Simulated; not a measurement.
# BaTiO3: energies, forces and stress near the listed structure

A set of self-consistent runs on BaTiO3 under random distortions, distortions that keep the symmetry, to map its energy surface near the listed cell.

Computed with an electronic-structure code (DFT PBE, scalar-relativistic, plane waves, PAW, unless a step's input says otherwise).

### 1 The starting structure

Symmetry: R3m, No. 160, trigonal system. Conventional cell: a = 5.655 Å, b = 5.655 Å, c = 6.955 Å, α = 90.00°, β = 90.00°, γ = 120.00°. Ba (site symmetry 3m) is surrounded by 12 O at 2.79 to 2.89 Å. Ti (site symmetry 3m) has 6 O at 1.87 to 2.14 Å as nearest neighbours. Around O (site symmetry m) lie 2 Ti at 1.87 to 2.14 Å.

Coordinates:

```cif
data_structure
_symmetry_space_group_name_H-M 'P 1'
_symmetry_Int_Tables_number 1
_cell_length_a 4.0042
_cell_length_b 4.0042
_cell_length_c 4.0042
_cell_angle_alpha 89.837
_cell_angle_beta 89.837
_cell_angle_gamma 89.837
_cell_volume 64.20
loop_
_atom_site_label
_atom_site_type_symbol
_atom_site_fract_x
_atom_site_fract_y
_atom_site_fract_z
_atom_site_occupancy
Ba1 Ba 0.00000 0.00000 0.00000 1
Ti1 Ti 0.48450 0.48450 0.48450 1
O1 O 0.50860 0.50860 0.01750 1
O2 O 0.01750 0.50860 0.50860 1
O3 O 0.50860 0.01750 0.50860 1
```

The structure comes from the Crystallography Open Database.

### 2 Quick check of gap, pressure and forces

Contents of input.yaml:

```yaml
crystal:
  lattice:
    - [2.8273666084, 1.6323808724, 2.3183934932]
    - [-2.8273666084, 1.6323808724, 2.3183934932]
    - [0.0, -3.2647617449, 2.3183934932]
  atoms:
    - { symbol: Ba, position: [0.0, 0.0, 0.0] }
    - { symbol: Ti, position: [0.4845, 0.4845, 0.4845], spin: 1.0 }
    - { symbol: O, position: [0.5086, 0.5086, 0.0175] }
    - { symbol: O, position: [0.0175, 0.5086, 0.5086] }
    - { symbol: O, position: [0.5086, 0.0175, 0.5086] }
basis:
  ecutwfc: 420
kpoints:
  mp_grid: { grid: [6, 6, 6] }
hamiltonian:
  xc: pbe
scf:
  occupations: { method: gaussian, width: 0.1 }
  lower_state_search: "off"
output:
  forces: true
  stress: true
  eigenvalues: true
  populations: true
magnetization:
  spin_polarized: true
```

The run is started by

```
dft run input.yaml --threads 1 --pin off --max-ram 2560MiB --backend cpu --events-out ev --progress --plain --runs-dir out
```

Output:

```text
Warning: RAYON_NUM_THREADS=1 ignored (pool sized by the plan → 1); use --threads N
Engine: dft, aarch64-unknown-linux-gnu
Pseudopotentials: kind: paw
Pseudopotential: Ba, paw, valence charge 10, recommended cutoff 420 eV (normal), Ba.paw
Pseudopotential: Ti, paw, valence charge 12, recommended cutoff 420 eV (normal), Ti.paw
Pseudopotential: O, paw, valence charge 6, recommended cutoff 420 eV (normal), O.paw
Functional definition: PBE
  parameter kappa = 0.804
  parameter beta = 0.06672455060314922
  exchange = pbe_x(kappa = kappa, mu = beta*pi^2/3)
  correlation = pbe_c(beta = beta)
Crystal: 5 atoms, lattice volume = 64.201 Å³
Basis set: ecut = 420 eV, 1237 PW (Γ), exchange–correlation on 54×54×54 points (8 copies of the dense FFT grid, shifted against one another)
Bands: 26, of which v1, the nominal top of the filled ones, is band 20 counted from 1 (19 counted from 0)
Symmetry: 6 space group operations
Space group: R3m (ITA 160), of the structure as read, at distance tolerance 4.0e-5 Å
Magnetic group: BNS 160.65 (UNI 1295), of the structure as read, at distance tolerance 4.0e-5 Å
k-points: 32 of 216 (time reversal used)
Non-local potential: Ba, projectors of the file, l = 0: 3, l = 1: 2, l = 2: 2, l = 3: 2
Non-local potential: Ti, projectors of the file, l = 0: 3, l = 1: 2, l = 2: 3, l = 3: 1
Non-local potential: O, projectors of the file, l = 0: 2, l = 1: 2, l = 2: 1
PAW form: soft (Blöchl's): semilocal exchange-correlation on the pseudo side does not see the compensation charge
PAW one-centre angular grid: Ba, 194 points (default); XC on 64 Gauss nodes
PAW one-centre angular grid: Ti, 590 points (default); XC on 64 Gauss nodes
PAW one-centre angular grid: O, 110 points (default); XC on 64 Gauss nodes
Initial density: superposition of atomic densities (chi_scale 0.1, normalization cell, long waves kept (reshape's long-wave potential 0.00 eV rms))
Starting moments: Σ|m| = 1 μB on 1 of 5 sites
Initial wavefunctions: pseudopotential atomic-orbital guess
Functional: x = pbe(κ = 0.804, μ = 0.2195149727645171), c = pbe(β = 0.06672455060314922)
SCF iter   1: F=—  HF=-10159.718112 eV  |F-HF|=—  |Δ(HF+E_count)|=         —  Δρ=4.67e-2 (↑4.67e-2 ↓3.15e-2)  dr2=1.67e0  dr2_m=5.79e-1  M=0.000 μB ∫|m|=0.230 μB  β_m=0.30  ethr=3.10e-3  ⟨swp⟩=6.9  Hψ=8707  notcnv=0
preconditioner: auto → Resta (q_TF=auto, 2.521 Å⁻¹)  ε∞=5.5  [insulator: Δε(μ)=2.486 eV  Ē_g=11.981 eV  σ=0.100 eV  W_gap=1.00  n_scr=18 (ndim 8)  ℏωp=25.4 eV  f_vac=0.000  D(μ)=0.00/eV (n_scr^D=0)  ε∞_Penn≈5.5]
spin=Collinear: Resta preconditioning applied to the charge; magnetization (m = ρ↑ − ρ↓) channel mixes plain (no charge-response kernel on spin).
SCF iter   2: F=—  HF=-10159.614787 eV  |F-HF|=—  |Δ(HF+E_count)|=   1.03e-1  Δρ=3.13e-2 (↑3.13e-2 ↓2.49e-2)  dr2=8.11e-1  dr2_m=3.00e-1  M=0.000 μB ∫|m|=0.197 μB  β_m=0.30  ethr=3.10e-3  ⟨swp⟩=2.0  Hψ=2448  notcnv=0  defer=110
SCF iter   3: F=—  HF=-10159.542116 eV  |F-HF|=—  |Δ(HF+E_count)|=   7.27e-2  Δρ=2.00e-2 (↑1.39e-2 ↓2.00e-2)  dr2=7.94e-2  dr2_m=1.54e-1  M=0.000 μB ∫|m|=0.174 μB  β_m=0.30  ethr=2.03e-3  ⟨swp⟩=3.1  Hψ=3607  notcnv=0  defer=112
SCF iter   4: F=—  HF=-10159.560218 eV  |F-HF|=—  |Δ(HF+E_count)|=   1.81e-2  Δρ=1.24e-2 (↑1.24e-2 ↓1.23e-2)  dr2=1.45e-2  dr2_m=8.55e-2  M=0.000 μB ∫|m|=0.134 μB  β_m=0.30  ethr=1.99e-4  ⟨swp⟩=2.0  Hψ=2953  notcnv=0  defer=112
SCF iter   5: F=—  HF=-10159.574281 eV  |F-HF|=—  |Δ(HF+E_count)|=   1.41e-2  Δρ=9.69e-3 (↑8.25e-3 ↓9.69e-3)  dr2=3.70e-3  dr2_m=4.65e-2  M=0.000 μB ∫|m|=0.109 μB  β_m=0.30  ethr=3.62e-5  ⟨swp⟩=2.2  Hψ=2534  notcnv=0  defer=112
SCF iter   6: F=—  HF=-10159.582043 eV  |F-HF|=—  |Δ(HF+E_count)|=   7.76e-3  Δρ=6.81e-3 (↑6.81e-3 ↓6.55e-3)  dr2=6.54e-4  dr2_m=2.59e-2  M=0.000 μB ∫|m|=0.086 μB  β_m=0.30  ethr=9.26e-6  ⟨swp⟩=1.7  Hψ=2335  notcnv=0  defer=112
SCF iter   7: F=—  HF=-10159.586667 eV  |F-HF|=—  |Δ(HF+E_count)|=   4.62e-3  Δρ=5.03e-3 (↑4.87e-3 ↓5.03e-3)  dr2=4.87e-5  dr2_m=1.44e-2  M=0.000 μB ∫|m|=0.069 μB  β_m=0.30  ethr=1.63e-6  ⟨swp⟩=2.0  Hψ=2771  notcnv=0  defer=112
Mixer restart at iter 7: flushing history
spin-set hold released at iteration 7 (site moments contracting): the magnetisation degrees of freedom join the quasi-Newton model from the next iteration; the mixer history was flushed
SCF iter   8: F=—  HF=-10159.588854 eV  |F-HF|=—  |Δ(HF+E_count)|=   2.19e-3  Δρ=3.73e-3 (↑3.73e-3 ↓3.71e-3)  dr2=1.10e-5  dr2_m=8.14e-3  M=0.000 μB ∫|m|=0.056 μB  β_m=0.65  ethr=1.22e-7  ⟨swp⟩=2.2  Hψ=2886  notcnv=0  defer=112
SCF iter   9: F=—  HF=-10159.591912 eV  |F-HF|=—  |Δ(HF+E_count)|=   3.06e-3  Δρ=7.22e-4 (↑2.00e-4 ↓7.22e-4)  dr2=3.99e-4  dr2_m=7.57e-5  M=0.000 μB ∫|m|=0.010 μB  β_m=0.61  ethr=2.74e-8  ⟨swp⟩=3.1  Hψ=3837  notcnv=0  defer=112
SCF iter  10: F=—  HF=-10159.591869 eV  |F-HF|=—  |Δ(HF+E_count)|=   4.29e-5  Δρ=3.56e-4 (↑3.56e-4 ↓1.85e-4)  dr2=2.98e-5  dr2_m=4.05e-5  M=0.000 μB ∫|m|=0.007 μB  β_m=0.77  ethr=2.74e-8  ⟨swp⟩=2.9  Hψ=3132  notcnv=0  defer=112
SCF iter  11: F=—  HF=-10159.592597 eV  |F-HF|=—  |Δ(HF+E_count)|=   7.28e-4  Δρ=1.05e-4 (↑8.61e-5 ↓1.05e-4)  dr2=4.36e-7  dr2_m=5.19e-6  M=0.000 μB ∫|m|=0.003 μB  β_m=0.89  ethr=2.74e-8  ⟨swp⟩=2.3  Hψ=2831  notcnv=0  defer=112
SCF iter  12: F=—  HF=-10159.592600 eV  |F-HF|=—  |Δ(HF+E_count)|=   3.33e-6  Δρ=2.39e-5 (↑2.39e-5 ↓6.98e-6)  dr2=2.34e-7  dr2_m=9.57e-8  M=0.000 μB ∫|m|=0.000 μB  β_m=0.77  ethr=2.50e-10  ⟨swp⟩=11.9  Hψ=10049  notcnv=0
iter 13 did not close the SCF: its close was put off for a magnetic moment that had not settled (scf_convergence_deferred on its scf_iter line)
SCF iter  13: F=-10159.592600 eV  HF=-10159.592600 eV  |F-HF|=1.07e-9  |Δ(HF+E_count)|=   2.39e-8  Δρ=2.65e-6 (↑2.65e-6 ↓1.77e-6)  dr2=2.30e-9  dr2_m=1.75e-9  M=0.000 μB ∫|m|=0.000 μB  β_m=0.82  ethr=2.50e-10  ⟨swp⟩=3.8  Hψ=6844  notcnv=0
iter 14 did not close the SCF: its close was put off for a magnetic moment that had not settled (scf_convergence_deferred on its scf_iter line)
SCF iter  14: F=-10159.592600 eV  HF=-10159.592600 eV  |F-HF|=1.49e-10  |Δ(HF+E_count)|=   2.47e-9  Δρ=5.87e-7 (↑5.32e-7 ↓5.87e-7)  dr2=1.61e-10  dr2_m=1.18e-10  M=0.000 μB ∫|m|=0.000 μB  β_m=0.91  ethr=5.76e-12  ⟨swp⟩=1.0  Hψ=4614  notcnv=0
SCF iter  15: F=-10159.592600 eV  HF=-10159.592600 eV  |F-HF|=3.64e-12  |Δ(HF+E_count)|=  2.47e-10  Δρ=5.98e-8 (↑4.90e-8 ↓5.98e-8)  dr2=5.18e-12  dr2_m=5.41e-13  M=0.000 μB ∫|m|=0.000 μB  ethr=1.00e-12  ⟨swp⟩=1.0  Hψ=4436  notcnv=0
WARN: the starting moments were not kept: the SCF closed with an absolute magnetisation of 6.2e-7 μB, where they sum to 1 μB in size (1 site). That is at most 0.1 of that sum. Measured as dr2_m measures the in/out step, that magnetisation stands 8.3e-14 eV from none, at or under the dr2_threshold of 1.0e-7 eV: it is no larger than a step whose dr2_m would equal this threshold. The system may hold no moment; this SCF shows only that its start led to no more than that. To try another start: raise the starting moments (crystal.atoms[].spin, magnetization.per_species, magnetization.initial_magnetization, or on a non-collinear deck that types none of these the spinor_matrix: blocks that start its atoms; where the total moment is fixed, keep their sum and leave initial_magnetization as it is; typed ones take the place of any that the run laid by itself, positive ones on a crystal's lanthanoids without a Hubbard term where scf.initial_density.shell_occupations: [] is typed) or, if the notice of its spin-set hold's release reads "site moments contracting" or "site moments show no strong build", lengthen the hold (scf.mixing.spin_hold: { on: { confirm: 4 } }). Each may lead to a state that holds a moment. A second SCF, from the converged charge density, with the starting moments and any scf.initial_density.shell_occupations laid on it anew, would have followed, and was not run: the deck does not ask for one (magnetization.retry_lost_moments is false, the default). To let it run, set magnetization.retry_lost_moments: true and run the deck again, where that key's refused combinations let it; where memory then withholds it, that run's warning says so.
SCF 1 converged in 15 iterations: F = -10159.592600 eV  dr2 = 5.18e-12
SCF converged after 15 iterations
Magnetization: 0.0000 μB (20.0000 up, 20.0000 down)
Absolute magnetization: 0.0000 μB (∫|ρ↑−ρ↓|, with the PAW one-centre terms)
Spin contamination: 0.0000 ħ² per cell (⟨S²⟩ above its minimum at these occupations)
Per-site moments (μB) at R_I (Å): [(8.733555102401502e-9, 1.1497413703375674), (-1.379902531925186e-7, 0.7731905234822058), (7.066801808205557e-8, 0.7731905234822058), (7.06680180063003e-8, 0.7731905234822058), (7.066801778552953e-8, 0.7731905234822058)]
Free energy (F): -10159.592600 eV
Harris-Foulkes:  -10159.592600 eV  (|F-HF|=3.64e-12)
Internal energy: -10159.592600 eV  (E = F + TS)
E sigma→0 (E₀):  -10159.592600 eV
Fermi energy:    11.449955 eV
--- Per-component energies (eV) ---
  E_band       = -139.649731
  E_kinetic    = 972.056195
  E_local      = -2119.658117  (includes V_loc(G=0)·N_el)
  E_nonlocal   = 203.972838
  E_hartree    = 830.180237
  E_xc         = -491.881899
  E_vxc        = -546.686222  (∫ρ·V_xc dr)
  E_paw        = -6745.055515  (= ΣΔE_a)
  E_vpaw       = -309.702249  (= ΣTr[D̂ρ^β])
  E_aug_tail   = 0.007345  (compensation charges beyond the density's cutoff)
  E_ewald      = -2809.213684
  E_smearing   = -0.000000  (= −TS)
  E_closure    = -0.000000  (closes the sum)
  Σ components = -10159.592600   (vs F -10159.592600, Δ=0.00e0)
--- Forces (eV/Å), atoms counted from 1 ---
  atom   1  Ba    -0.00000000     0.00000000    -0.13520680
  atom   2  Ti    -0.00000000    -0.00000000     0.13695099
  atom   3  O      0.00000000     0.12367130    -0.00058106
  atom   4  O     -0.10710249    -0.06183565    -0.00058106
  atom   5  O      0.10710249    -0.06183565    -0.00058106
  max |Σ_I F_I| component: 1.00e-6 eV/Å
--- Stress (GPa, compression-positive) ---
        5.100755      -0.000000       0.000000
       -0.000000       5.100755       0.000000
        0.000000       0.000000       4.917484
  P = ⅓ Tr σ = 5.0397 GPa (50.397 kbar)
--- Band table (eV; the first three rows and the last of 64) ---
  k-point 0 ↑: bands = ["-45.9602", "-22.2316", "-22.2316", "-22.2270", "-14.3943", "-6.5404", "-5.8785", "-5.8785", "0.4150", "0.4150", "0.4172", "8.0621", "8.0621", "8.0624", "8.9171", "8.9171", "9.1503", "9.7435", "9.8742", "9.8742", "12.6688", "12.6688", "12.8152", "14.7891", "14.7891", "15.4228"]
  k-point 1 ↑: bands = ["-45.9600", "-22.2436", "-22.2310", "-22.2277", "-14.3648", "-6.5619", "-5.8704", "-5.8524", "0.4549", "0.4570", "0.5192", "7.6095", "7.9814", "7.9929", "8.6486", "8.6804", "8.9887", "9.3353", "9.7560", "9.7767", "12.7161", "13.0369", "13.0665", "14.7856", "15.4037", "15.8993"]
  k-point 2 ↑: bands = ["-45.9595", "-22.2697", "-22.2300", "-22.2268", "-14.3046", "-6.6862", "-5.8540", "-5.7004", "0.5378", "0.5422", "0.7224", "6.7748", "7.7359", "7.7511", "8.3094", "8.3560", "8.6969", "8.8026", "9.4550", "9.5406", "12.7882", "13.7037", "13.8002", "14.7720", "16.1860", "16.8865"]
  k-point 31 ↓: bands = ["-45.9576", "-22.2780", "-22.2780", "-22.2731", "-14.1307", "-5.6656", "-5.6546", "-5.6546", "-0.2996", "-0.2996", "-0.2943", "5.9413", "6.6055", "6.6055", "7.9132", "7.9132", "7.9574", "10.2189", "10.2189", "10.2335", "14.6128", "14.7623", "14.7623", "16.9447", "16.9447", "17.1444"]
--- Löwdin populations: 5 sites ---
  site symbol       q [e]    m [muB]
     0     Ba      8.2260     0.0000
     1     Ti     10.8139    -0.0000
     2      O      6.8685     0.0000
     3      O      6.8685     0.0000
     4      O      6.8685     0.0000
  spilling = 0.008864 (of n_electrons = 40.000000)
```

Run time: 25 s. Hardware: 1 thread of Arm Neoverse V2, shared host; peak memory 0.47 GiB.

Per atom:

```csv
atom,Löwdin electrons
Ba1,8.23
Ti2,10.81
O3,6.87
O4,6.87
O5,6.87
```

The Löwdin counts miss 0.36 of the 40 electrons, which the atomic orbitals do not span, so they are no charges.

The probe gives pressure 5.0 GPa, largest force 0.14 eV/Å, gap on this mesh 2.44 eV. By this gap the next run takes a mesh of 9×9×9 and a smearing of 0.02 eV.

### 3 Reference: the cell as listed

Contents of input.yaml:

```yaml
crystal:
  lattice:
    - [2.8273666084, 1.6323808724, 2.3183934932]
    - [-2.8273666084, 1.6323808724, 2.3183934932]
    - [0.0, -3.2647617449, 2.3183934932]
  atoms:
    - { symbol: Ba, position: [0.0, 0.0, 0.0] }
    - { symbol: Ti, position: [0.4845, 0.4845, 0.4845] }
    - { symbol: O, position: [0.5086, 0.5086, 0.0175] }
    - { symbol: O, position: [0.0175, 0.5086, 0.5086] }
    - { symbol: O, position: [0.5086, 0.0175, 0.5086] }
basis:
  ecutwfc: 420
kpoints:
  mp_grid: { grid: [9, 9, 9] }
hamiltonian:
  xc: pbe
scf:
  occupations: { method: gaussian, width: 0.02 }
output:
  forces: true
  stress: true
  eigenvalues: true
  populations: true
  write_density: true
  write_potential: true
  elf: true
  volumetric_format: npy
```

The run is started by

```
dft run input.yaml --threads 1 --pin off --max-ram 2560MiB --backend cpu --events-out ev --progress --plain --runs-dir out
```

Output:

```text
Warning: RAYON_NUM_THREADS=1 ignored (pool sized by the plan → 1); use --threads N
[... 10 set-up lines as earlier in the session ...]
Crystal: 5 atoms, lattice volume = 64.201 Å³
Basis set: ecut = 420 eV, 1237 PW (Γ), exchange–correlation on 54×54×54 points (8 copies of the dense FFT grid, shifted against one another)
Bands: 25, of which v1, the nominal top of the filled ones, is band 20 counted from 1 (19 counted from 0)
[... 2 set-up lines as earlier in the session ...]
k-points: 85 of 729 (time reversal used)
[... 7 set-up lines as earlier in the session ...]
Initial density: superposition of atomic densities (neutral atoms: chi_scale 0, normalization atom), corrected by the library's trained network
[... 2 set-up lines as earlier in the session ...]
SCF iter   1: F=—  HF=-10159.592541 eV  |F-HF|=—  |Δ(HF+E_count)|=         —  Δρ=1.55e-3  dr2=9.31e-4  ethr=1.77e-3  ⟨swp⟩=6.2  Hψ=10743  notcnv=0
preconditioner: auto → Resta (q_TF=auto, 2.521 Å⁻¹)  ε∞=5.7  [insulator: Δε(μ)=2.456 eV  Ē_g=12.143 eV  σ=0.020 eV  W_gap=1.00  n_scr=18 (ndim 8)  ℏωp=26.2 eV  f_vac=0.000  D(μ)=0.00/eV (n_scr^D=0)  ε∞_Penn≈5.7]
SCF iter   2: F=—  HF=-10159.592909 eV  |F-HF|=—  |Δ(HF+E_count)|=   3.68e-4  Δρ=7.74e-4  dr2=2.49e-4  ethr=2.33e-6  ⟨swp⟩=2.0  Hψ=4633  notcnv=0  defer=25
SCF iter   3: F=—  HF=-10159.593081 eV  |F-HF|=—  |Δ(HF+E_count)|=   1.72e-4  Δρ=1.09e-4  dr2=1.25e-5  ethr=6.23e-7  ⟨swp⟩=2.7  Hψ=3002  notcnv=0  defer=29
SCF iter   4: F=—  HF=-10159.592530 eV  |F-HF|=—  |Δ(HF+E_count)|=   5.51e-4  Δρ=5.45e-5  dr2=2.41e-6  ethr=3.12e-8  ⟨swp⟩=2.1  Hψ=3717  notcnv=0  defer=29
iter 5 did not close the SCF: its close was put off for the readings that it lacked (scf_convergence_deferred on its scf_iter line)
SCF iter   5: F=-10159.592530 eV  HF=-10159.592530 eV  |F-HF|=3.63e-8  |Δ(HF+E_count)|=   1.39e-7  Δρ=1.62e-5  dr2=9.51e-8  ethr=6.02e-9  ⟨swp⟩=2.8  Hψ=3675  notcnv=0  defer=29
SCF iter   6: F=-10159.592530 eV  HF=-10159.592530 eV  |F-HF|=1.71e-9  |Δ(HF+E_count)|=   6.83e-8  Δρ=2.89e-6  dr2=2.47e-9  ethr=2.38e-10  ⟨swp⟩=10.5  Hψ=16522  notcnv=0
SCF 1 converged in 6 iterations: F = -10159.592530 eV  dr2 = 2.47e-9
SCF converged after 6 iterations
Free energy (F): -10159.592530 eV
Harris-Foulkes:  -10159.592530 eV  (|F-HF|=1.71e-9)
Internal energy: -10159.592530 eV  (E = F + TS)
E sigma→0 (E₀):  -10159.592530 eV
Fermi energy:    11.432671 eV
--- Per-component energies (eV) ---
  E_band       = -139.649873
  E_kinetic    = 972.056148
  E_local      = -2119.657554  (includes V_loc(G=0)·N_el)
  E_nonlocal   = 203.973002
  E_hartree    = 830.179695
  E_xc         = -491.881993
  E_vxc        = -546.686333  (∫ρ·V_xc dr)
  E_paw        = -6745.055489  (= ΣΔE_a)
  E_vpaw       = -309.702150  (= ΣTr[D̂ρ^β])
  E_aug_tail   = 0.007345  (compensation charges beyond the density's cutoff)
  E_ewald      = -2809.213684
  E_smearing   = -0.000000  (= −TS)
  E_closure    = 0.000000  (closes the sum)
  Σ components = -10159.592530   (vs F -10159.592530, Δ=0.00e0)
--- Forces (eV/Å), atoms counted from 1 ---
  atom   1  Ba    -0.00000000     0.00000000    -0.13510502
  atom   2  Ti     0.00000000    -0.00000000     0.13812790
  atom   3  O      0.00000000     0.12324730    -0.00100059
  atom   4  O     -0.10673529    -0.06162365    -0.00100059
  atom   5  O      0.10673529    -0.06162365    -0.00100059
  max |Σ_I F_I| component: 2.11e-5 eV/Å
--- Stress (GPa, compression-positive) ---
        5.101572      -0.000000       0.000000
       -0.000000       5.101572       0.000000
        0.000000       0.000000       4.919312
  P = ⅓ Tr σ = 5.0408 GPa (50.408 kbar)
--- Band table (eV; the first three rows and the last of 85) ---
  k-point 0: bands = ["-45.9604", "-22.2318", "-22.2318", "-22.2273", "-14.3943", "-6.5403", "-5.8784", "-5.8784", "0.4150", "0.4150", "0.4172", "8.0621", "8.0621", "8.0624", "8.9171", "8.9171", "9.1504", "9.7435", "9.8742", "9.8742", "12.6687", "12.6687", "12.8151", "14.7889", "14.7889"]
  k-point 1: bands = ["-45.9603", "-22.2371", "-22.2316", "-22.2280", "-14.3805", "-6.5459", "-5.8746", "-5.8715", "0.4336", "0.4351", "0.4645", "7.8453", "8.0275", "8.0353", "8.7780", "8.7969", "9.0767", "9.5188", "9.8180", "9.8601", "12.6894", "12.8587", "12.8997", "14.7873", "15.1064"]
  k-point 2: bands = ["-45.9601", "-22.2524", "-22.2309", "-22.2277", "-14.3453", "-6.5931", "-5.8650", "-5.8147", "0.4816", "0.4844", "0.5860", "7.3288", "7.9132", "7.9276", "8.5180", "8.5612", "8.8843", "9.1376", "9.6657", "9.6828", "12.7423", "13.2394", "13.3119", "14.7825", "15.7056"]
  k-point 84: bands = ["-45.9579", "-22.2770", "-22.2768", "-22.2719", "-14.1368", "-5.7170", "-5.6743", "-5.6660", "-0.2583", "-0.2579", "-0.1865", "6.0039", "6.6484", "6.6575", "7.7910", "7.9035", "7.9498", "10.1398", "10.1421", "10.1889", "14.5577", "14.7093", "14.7093", "17.0003", "17.0507"]
--- Löwdin populations: 5 sites ---
  site symbol       q [e]
     0     Ba      8.2261
     1     Ti     10.8138
     2      O      6.8685
     3      O      6.8685
     4      O      6.8685
  spilling = 0.008864 (of n_electrons = 40.000000)
```

Run time: 20 s. Hardware: 1 thread of Arm Neoverse V2, shared host; peak memory 0.49 GiB.

By site:

```csv
atom,Löwdin electrons
Ba1,8.23
Ti2,10.81
O3,6.87
O4,6.87
O5,6.87
```

The Löwdin counts miss 0.35 of the 40 electrons, which the atomic orbitals do not span, so they are no charges.

The maps below are laid out on this run's own conventional cell (a, b, c = 5.655, 5.655, 6.955 Å).

Density in a lattice plane of the grid's cell (edges 5.65 and 6.96 Å, at 0.000 of the third edge), which holds Ba and Ti and O.

Ten even steps from ' ' (0.04 e/Å³) to '@' (9.98 e/Å³):
```
  ....          ..::--::..          ....
......                              ....
                                        
                                        
                                        
                                        
                                        
..                                      
**==..                              ..==
@@%%--                              --%%
@@##--                              --##
--::..                              ..::
                                        
                                        
                                        
                                        
                                        
......            ......            ....
  ....          ..==**==..          ....
    ....        ::++##++::        ....  
```
Columns run along the first of these edges and rows up along the second, over one cell in 20 and 20 even steps from the bottom left corner. Atoms in the plane (fractional): Ba at (0.00, 0.00), Ti at (1.00, 0.48), O at (0.50, 0.01).

ELF in the same plane.

Ten even steps from '0' (0.00) to '9' (0.87):
```
14997116998996117994
89983003688863003899
88630000134310000368
21001321000001231001
00136764100014676310
00257885200025887520
00147875100015787410
43114653100013564113
67611111000001111167
03730000000000000373
25622442000002442265
76326774100014776236
11158885100015888511
00257874100014787520
00135542000002455310
22101110011100111012
98730001466641000378
89983015899985103899
14997127986897217994
00798127963697218970
```
Columns run along the first of these edges and rows up along the second, over one cell in 20 and 20 even steps from the bottom left corner. Atoms in the plane (fractional): Ba at (0.00, 0.00), Ti at (1.00, 0.48), O at (0.50, 0.01).

Both are smooth fields of the valence electrons: close to the nuclei they are not physical.

The highest ELF values outside the cores: 0.84 in the shell around O, 0.6 Å from O; 0.83 beside O, off the lines to its neighbours, 0.7 Å from O.

(Part 1 of 2 ends here.)
